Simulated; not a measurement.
# N₂ on a two-dimensional sheet of SnO: a line through an energy map, part 2 of 3

Aim: follow the energy of N₂ on a two-dimensional sheet of SnO (4 atoms of substrate and one adsorbate in a 1 × 1 cell) along one coordinate, position of N5 along the first surface vector, from above Sn4, with the other held at position of N5 along the second surface vector, from above Sn4 = 0.500.

DFT PBE+D3(BJ), scalar-relativistic, plane waves, PAW. Earlier steps stand in the parts before.

## 6. Point (3/8, 4/8) of the map's two axes

File input.yaml:

```yaml
crystal:
  lattice:
    - [3.8201526697, 0.0002954396, 0.0]
    - [-0.0003145245, 3.8201526682, 0.0]
    - [0.0, 0.0, 21.1630377761]
  atoms:
    - { symbol: Sn, position: [0.9999453086, 0.9999453086, 0.1890087823] }
    - { symbol: O, position: [0.9999461247, 0.4999461247, 0.2448381439] }
    - { symbol: O, position: [0.4999461247, 0.9999461247, 0.2448381439] }
    - { symbol: Sn, position: [0.4999453086, 0.4999453086, 0.3006675055] }
    - { symbol: "N", position: [0.8749453086, 0.9999453086, 0.4755006291] }
    - { symbol: "N", position: [0.8749453086, 0.9999453086, 0.5274780442] }
basis:
  ecutwfc: 420
kpoints:
  mp_grid: { grid: [7, 7, 1] }
hamiltonian:
  xc: pbe
  pseudopotentials: { kind: paw, paw: { folder: soft_1 } }
  dispersion: d3bj
scf:
  occupations: { method: gaussian, width: 0.05 }
output:
  forces: true
  eigenvalues: true
efield:
  axis: 3
  dipole_correction: true
  ramp_width: 0.04
```

The run is started by

```console
$ dft run input.yaml --threads 1 --pin off --max-ram 3072MiB --backend cpu --events-out ev --progress --plain --runs-dir out
```

Output:

```text
Warning: the atoms were moved onto the symmetric positions of the space group found under crystal.symmetry.tolerance 1.0e-5 (fractional; no operation is sought that the atoms, as they stand in a round, miss by more than twice it, and no atom is moved by as much as it), and the run uses the moved positions. Before a round's move an operation carried an atom to 4.16e-6 Å from where it should land, the largest such distance. Atom 1 (counting from 0) moved farthest, by 2.08e-6 Å; the longest move in fractions of the cell, of whichever atom, is 0.05 of the tolerance, in 1 round. To run the atoms as typed, lower crystal.symmetry.tolerance until the operations that they miss are no longer found, or set crystal.symmetry.detect: false (a key that needs symmetry detection or time reversal refuses this as the deck is read). The positions used, in the order of the run's atom list: position: [0.9999453086, 0.9999455806333333, 0.1890087823]; position: [0.9999461247, 0.49994558063333333, 0.2448381439]; position: [0.4999461247, 0.9999455806333333, 0.2448381439]; position: [0.4999453086, 0.49994558063333333, 0.3006675055]; position: [0.8749453086, 0.9999455806333333, 0.4755006291]; position: [0.8749453086, 0.9999455806333333, 0.5274780442]; The lattice was moved too: crystal.lattice misses the space group found at crystal.symmetry.tolerance 1.0e-5 in a digit that the deck types, which is why this is a warning: making the lattice exact moves one of its numbers by a whole unit of that number's last typed decimal, or more. The operation that it misses by the most changes a squared length by the fraction 9.99e-6. The run uses the lattice that is a stretch of the typed one, with no rotation, onto the one that keeps every operation to a double's rounding (on a very oblique basis the stretch itself rounds by more); the deck's lattice vector that moved farthest moved by 9.54e-6 Å. To run the lattice as typed, set crystal.symmetry.tolerance under 9.99e-6, the least fraction by which an operation that the lattice misses changes a squared length (the same key also sets how far an atom may lie from its image, so lowering it can lose operations that the atoms keep only within it), or set crystal.symmetry.detect: false, as for the atoms. crystal.lattice made exact, in Å and degrees: [[3.8201526689500964, 0.00030498204999997814, 0.0], [-0.00030498205000186574, 3.82015266897374, 0.0], [0.0, 0.0, 21.1630377761]]. Pasted over the deck's crystal.lattice, beside positions in fractional coordinates, it runs the same cell (given as lengths and angles, that cell in the form's own orientation, a rigid turn of the misfit's size from the one run here, for which a checkpoint.post_process_only pass over this run's state can be refused: where this run relaxes nothing, give such a pass this deck's own crystal.lattice, as typed; behind a relaxation, as crystal.lattice, the state's own cell, identity.cell in its checkpoint.json), and a matrix so pasted ends this notice, except on a very skew basis of the lattice, where the rounding of the pasted numbers themselves can read as a misfit: the cell is then moved again, and that move is told again. The lattice as run is in this notice's lattice.as_run_ang field (Run.prep()["deck_notices"] in Python, the deck_notice line of an events file, deck_notices of dft run --dry-run=json, or deck_notices in record.json in the deck's checkpoint.write directory).
Warning: RAYON_NUM_THREADS=1 ignored (pool sized by the plan → 1); use --threads N
Engine: dft, aarch64-unknown-linux-gnu
Pseudopotentials: kind: paw
Pseudopotential: Sn, paw, valence charge 14, recommended cutoff 420 eV (normal), <dir>
Pseudopotential: O, paw, valence charge 6, recommended cutoff 420 eV (normal), <dir>
Pseudopotential: N, paw, valence charge 5, recommended cutoff 420 eV (normal), <dir>
Functional definition: PBE
  parameter kappa = 0.804
  parameter beta = 0.06672455060314922
  exchange = pbe_x(kappa = kappa, mu = beta*pi^2/3)
  correlation = pbe_c(beta = beta)
Crystal: 6 atoms, lattice volume = 308.844 Å³
Basis set: ecut = 420 eV, 6015 PW (Γ), exchange–correlation on 54×54×288 points (8 copies of the dense FFT grid, shifted against one another)
Bands: 31, of which v1, the nominal top of the filled ones, is band 25 counted from 1 (24 counted from 0)
Symmetry: 2 space group operations
Space group: Pm (ITA 6), of the structure as read, at distance tolerance 6.8e-5 Å
k-points: 16 of 49 (time reversal used)
Non-local potential: Sn, projectors of the file, l = 0: 2, l = 1: 2, l = 2: 2, l = 3: 1
Non-local potential: O, projectors of the file, l = 0: 2, l = 1: 2, l = 2: 1
Non-local potential: N, projectors of the file, l = 0: 2, l = 1: 2, l = 2: 1
PAW form: soft (Blöchl's): semilocal exchange-correlation on the pseudo side does not see the compensation charge
PAW one-centre angular grid: Sn, 590 points (default); XC on 64 Gauss nodes
PAW one-centre angular grid: O, 110 points (default); XC on 64 Gauss nodes
PAW one-centre angular grid: N, 110 points (default); XC on 64 Gauss nodes
Initial wavefunctions: pseudopotential atomic-orbital guess
Functional: x = pbe(κ = 0.804, μ = 0.2195149727645171), c = pbe(β = 0.06672455060314922)
SCF iter   1: F=—  HF=-13956.996334 eV  |F-HF|=—  |Δ(HF+E_count)|=         —  Δρ=7.60e-2  dr2=1.87e1  ethr=3.10e-3  p=-0.000 e·Å  D=-5.07e-7 V/Å  ΔV_dip=0.00 eV  dr2_dipole=1.09e-8  V_vac-E_F(+/−)=5.79/5.79 eV  ⟨swp⟩=7.2  Hψ=2377  notcnv=0
efield: sawtooth ramp at fractional position 0.8382 (placed from the atoms, in the widest stretch of the axis that holds none; the zero of the levels goes with the place), width 0.0400; the density the first Hamiltonian is built on has a dipole p = -0.000 e·Å; the dipole correction subtracts the counter field D = -5.07e-7 V/Å, which shifts the + side's vacuum level by +0.00 eV against the − side's; the planar-averaged density in the ramp window peaks in size at 2.4e-6 e/Å³
preconditioner: auto → Resta (q_TF=auto, 2.014 Å⁻¹)  ε∞=1.8  [insulator: Δε(μ)=3.467 eV  Ē_g=16.590 eV  σ=0.050 eV  W_gap=1.00  n_scr=40 (ndim 8)  ℏωp=14.6 eV  f_vac=0.558  D(μ)=0.00/eV (n_scr^D=0)  ε∞_Penn≈1.8  vacuum switching on, ρ_ref=2.0e-2 e/Å³]
SCF iter   2: F=—  HF=-13953.597759 eV  |F-HF|=—  |Δ(HF+E_count)|=    3.40e0  Δρ=5.54e-2  dr2=7.46e0  ethr=3.10e-3  p=-0.003 e·Å  D=-1.92e-3 V/Å  ΔV_dip=0.04 eV  dr2_dipole=3.26e-4  V_vac-E_F(+/−)=3.55/3.51 eV  ⟨swp⟩=4.3  Hψ=1284  notcnv=0  defer=30
SCF iter   3: F=—  HF=-13952.234982 eV  |F-HF|=—  |Δ(HF+E_count)|=    1.36e0  Δρ=1.53e-2  dr2=5.28e-1  ethr=3.10e-3  p=-0.008 e·Å  D=-4.59e-3 V/Å  ΔV_dip=0.10 eV  dr2_dipole=1.22e-4  V_vac-E_F(+/−)=4.39/4.29 eV  ⟨swp⟩=3.1  Hψ=954  notcnv=0  defer=30
SCF iter   4: F=—  HF=-13952.130902 eV  |F-HF|=—  |Δ(HF+E_count)|=   1.04e-1  Δρ=4.56e-3  dr2=4.03e-2  ethr=1.06e-3  p=0.005 e·Å  D=2.80e-3 V/Å  ΔV_dip=-0.06 eV  dr2_dipole=3.76e-4  V_vac-E_F(+/−)=3.98/4.04 eV  ⟨swp⟩=2.1  Hψ=1091  notcnv=0  defer=30
SCF iter   5: F=—  HF=-13952.129294 eV  |F-HF|=—  |Δ(HF+E_count)|=   1.61e-3  Δρ=1.61e-3  dr2=9.38e-3  ethr=8.06e-5  p=-0.012 e·Å  D=-6.86e-3 V/Å  ΔV_dip=0.15 eV  dr2_dipole=7.24e-4  V_vac-E_F(+/−)=4.14/3.99 eV  ⟨swp⟩=2.1  Hψ=933  notcnv=0  defer=30
SCF iter   6: F=—  HF=-13952.128104 eV  |F-HF|=—  |Δ(HF+E_count)|=   1.19e-3  Δρ=5.81e-4  dr2=1.08e-3  ethr=1.88e-5  p=-0.001 e·Å  D=-5.43e-4 V/Å  ΔV_dip=0.01 eV  dr2_dipole=2.18e-5  V_vac-E_F(+/−)=4.06/4.05 eV  ⟨swp⟩=2.0  Hψ=1060  notcnv=0  defer=30
SCF iter   7: F=—  HF=-13952.128203 eV  |F-HF|=—  |Δ(HF+E_count)|=   9.90e-5  Δρ=1.46e-4  dr2=1.23e-4  ethr=2.16e-6  p=-0.001 e·Å  D=-4.02e-4 V/Å  ΔV_dip=0.01 eV  dr2_dipole=2.44e-5  V_vac-E_F(+/−)=4.07/4.06 eV  ⟨swp⟩=2.0  Hψ=850  notcnv=0  defer=30
SCF iter   8: F=—  HF=-13952.128223 eV  |F-HF|=—  |Δ(HF+E_count)|=   1.99e-5  Δρ=6.74e-5  dr2=1.21e-5  ethr=2.47e-7  p=-0.003 e·Å  D=-1.58e-3 V/Å  ΔV_dip=0.03 eV  dr2_dipole=3.48e-8  V_vac-E_F(+/−)=4.08/4.05 eV  ⟨swp⟩=2.0  Hψ=584  notcnv=0  defer=30
SCF iter   9: F=—  HF=-13952.128138 eV  |F-HF|=—  |Δ(HF+E_count)|=   8.49e-5  Δρ=2.72e-5  dr2=2.64e-6  ethr=2.43e-8  p=-0.003 e·Å  D=-1.51e-3 V/Å  ΔV_dip=0.03 eV  dr2_dipole=2.58e-11  V_vac-E_F(+/−)=4.08/4.05 eV  ⟨swp⟩=2.0  Hψ=866  notcnv=0  defer=30
SCF iter  10: F=—  HF=-13952.128138 eV  |F-HF|=—  |Δ(HF+E_count)|=   7.88e-8  Δρ=6.44e-6  dr2=1.26e-7  ethr=5.27e-9  p=-0.003 e·Å  D=-1.51e-3 V/Å  ΔV_dip=0.03 eV  dr2_dipole=3.22e-11  V_vac-E_F(+/−)=4.08/4.05 eV  ⟨swp⟩=2.0  Hψ=612  notcnv=0  defer=30
SCF iter  11: F=-13952.128138 eV  HF=-13952.128138 eV  |F-HF|=6.68e-8  |Δ(HF+E_count)|=   2.44e-8  Δρ=5.33e-6  dr2=7.89e-8  ethr=2.00e-10  p=-0.003 e·Å  D=-1.51e-3 V/Å  ΔV_dip=0.03 eV  dr2_dipole=2.98e-12  V_vac-E_F(+/−)=4.08/4.05 eV  ⟨swp⟩=14.6  Hψ=2545  notcnv=0
SCF 1 converged in 11 iterations: F = -13952.128138 eV  dr2 = 7.89e-8
SCF converged after 11 iterations
Free energy (F): -13952.128138 eV
Harris-Foulkes:  -13952.128138 eV  (|F-HF|=6.68e-8)
Internal energy: -13952.128138 eV  (E = F + TS)
E sigma→0 (E₀):  -13952.128138 eV
Fermi energy:    -0.119188 eV
Dipole field:    D = -0.001510 V/Å  (p = -0.002577 e·Å, saw-weighted, corrected)
Work function:   Φ+ = 4.0811 eV   Φ− = 4.0492 eV
Levels:          The Fermi level and band energies are counted from a zero that moves with the ramp; work functions are not
--- Per-component energies (eV) ---
  E_band       = -698.501531
  E_kinetic    = 916.557970
  E_local      = -26801.087481  (includes V_loc(G=0)·N_el)
  E_nonlocal   = 469.565707
  E_hartree    = 12986.894757
  E_xc         = -507.376582
  E_vxc        = -484.509201  (∫ρ·V_xc dr)
  E_paw        = -9319.443690  (= ΣΔE_a)
  E_vpaw       = -772.719085  (= ΣTr[D̂ρ^β])
  E_aug_tail   = 0.003740  (compensation charges beyond the density's cutoff)
  E_efield     = 0.000002  (sawtooth field / dipole correction)
  E_vefield    = -0.099165  (∫n·V_field dr)
  E_ewald      = 8303.406505
  E_disp       = -0.649064  (pairwise vdW)
  E_smearing   = -0.000000  (= −TS)
  E_closure    = 0.000000  (closes the sum)
  Σ components = -13952.128138   (vs F -13952.128138, Δ=0.00e0)
--- Forces (eV/Å), atoms counted from 1 ---
  atom   1  Sn    -0.00088375    -0.00000007     0.00426914
  atom   2  O     -0.00422459    -0.00000034     0.00598987
  atom   3  O      0.00184218     0.00000015     0.00664985
  atom   4  Sn    -0.00430634    -0.00000034     0.02458122
  atom   5  N      0.01315328     0.00000105    -0.36755691
  atom   6  N     -0.00553489    -0.00000044     0.32607082
  max |Σ_I F_I| component: 4.59e-5 eV/Å
--- Band table (eV; the first three rows and the last of 16) ---
  k-point 0: bands = ["-24.5921", "-22.0476", "-21.6882", "-21.6446", "-21.6445", "-21.6351", "-21.6028", "-21.5981", "-21.5691", "-21.5629", "-21.5629", "-20.1129", "-17.6138", "-9.9457", "-8.3610", "-7.8333", "-7.8328", "-6.7886", "-6.1119", "-6.1119", "-5.1636", "-3.5314", "-3.1256", "-3.1255", "-1.5015", "1.6952", "1.8228", "1.9526", "1.9546", "3.4777", "3.8188"]
  k-point 1: bands = ["-24.5885", "-22.0382", "-21.6882", "-21.6472", "-21.6439", "-21.6393", "-21.6288", "-21.6000", "-21.5917", "-21.5634", "-21.5546", "-19.9508", "-17.7092", "-9.9303", "-8.3116", "-7.9126", "-7.8271", "-6.7510", "-6.1055", "-5.9851", "-5.4332", "-3.7512", "-3.3025", "-3.0783", "-1.4814", "1.7617", "1.9646", "2.1258", "2.2887", "3.3721", "3.6908"]
  k-point 2: bands = ["-24.5805", "-22.0120", "-21.7800", "-21.6532", "-21.6484", "-21.6435", "-21.6407", "-21.5924", "-21.5748", "-21.5663", "-21.5507", "-19.5400", "-17.9962", "-9.8955", "-8.1451", "-8.0715", "-7.8124", "-6.6806", "-6.2062", "-5.9406", "-5.6210", "-4.1567", "-3.7768", "-2.8670", "-1.4941", "1.4623", "1.9924", "2.3442", "2.6489", "3.2094", "3.7381"]
  k-point 15: bands = ["-24.5569", "-21.9823", "-21.9680", "-21.6548", "-21.6541", "-21.6223", "-21.6213", "-21.5590", "-21.5562", "-21.5431", "-21.5414", "-18.5634", "-18.4336", "-9.7983", "-8.8681", "-8.7357", "-8.1336", "-8.1282", "-6.5044", "-5.4723", "-5.2447", "-2.7393", "-2.5073", "-2.2460", "-2.0298", "1.3471", "1.3927", "1.6688", "1.9050", "3.6787", "3.8151"]
```

Run time: 21 s. Hardware: 1 thread of Arm Neoverse V1, shared host; peak memory 0.46 GiB.

From the log: gap on the mesh 2.70 eV; ionisation potential 5.43 eV (top face), 5.40 eV (bottom face); electron affinity 2.73 eV (top face), 2.70 eV (bottom face).

(Part 2 of 3 ends here.)
